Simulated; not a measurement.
CuO2:

```xyz
6
Lattice="1.4126 -5.2107 0.0000 1.4126 5.2107 0.0000 0.0000 0.0000 4.3434" Properties=species:S:1:pos:R:3 pbc="T T T"
Cu    1.4126    3.4677    3.2576
Cu    1.4126   -3.4677    1.0859
O     1.4126   -3.0115    3.2576
O     1.4126    3.0115    1.0859
O     1.4126   -0.5366    3.2576
O     1.4126    0.5366    1.0859
```

The cell comes from a database or a generator and needn't be the stable form of this composition.

| Property | Result |
| --- | --- |
| Program | unnamed code |
| Task | single point |
| Functional | PBE |
| Potentials or basis | built-in PAW |
| Cutoff | 420 eV (not typed: the program's choice for these potentials) |
| k mesh | 10 × 10 × 6 |
| Occupations | fermi-dirac, width 0.05 eV |
| Spin | no spin polarisation |

On this cell: pressure -1.7 GPa; largest force 0.249 eV/Å; band gap on the k mesh none (metal or under the smearing width).

The same run follows on a disturbed copy (atoms moved at random, drawn with an rms of 0.05 Å):

```
Cu O
1.0
     1.41261   -5.21075    0.00000
     1.41261    5.21075    0.00000
     0.00000    0.00000    4.34342
Cu O
2 4
Direct
  0.15974 0.81686 0.75384
  0.83354 0.16394 0.25433
  0.81198 0.22952 0.75555
  0.19162 0.77231 0.26271
  0.53789 0.42786 0.75115
  0.44401 0.55108 0.25154
```

Question: What changes?

Answer: The energy (extrapolated to zero smearing) moves by +14.4 meV/atom; pressure -0.5 GPa; largest force 0.995 eV/Å; band gap on the k mesh none (metal or under the smearing width).

Forces in eV/Å, atoms in the order of the input:
```
Cu   0.783  0.614 -0.004
Cu  -0.429  0.791  0.056
O   -0.965 -0.131  0.125
O    0.459 -0.603 -0.227
O    0.070 -0.191  0.067
O    0.082 -0.480 -0.017
```

Stress tensor (GPa, compression positive):
```
-1.33  3.46 -0.02
 3.46  0.25 -0.15
-0.02 -0.15 -0.33
```

Caveats: the run has no spin polarisation; semilocal functionals often make such compounds metallic where correlation or magnetic order opens a gap, which also shifts bond lengths.

Of two timed runs behind this (PBE single point; inputs of 6 atoms), the shorter took 13 s of wall time and the longer 60 s, on 2 threads of Intel Xeon at 2.5 GHz (Skylake/Cascade Lake). Launch command: `dft run input.yaml --threads 2 --pin off --max-ram 5120MiB --backend cpu --events-out ev --progress --plain --runs-dir out`. The hosts were shared, so the times are rough. The program was a development build.
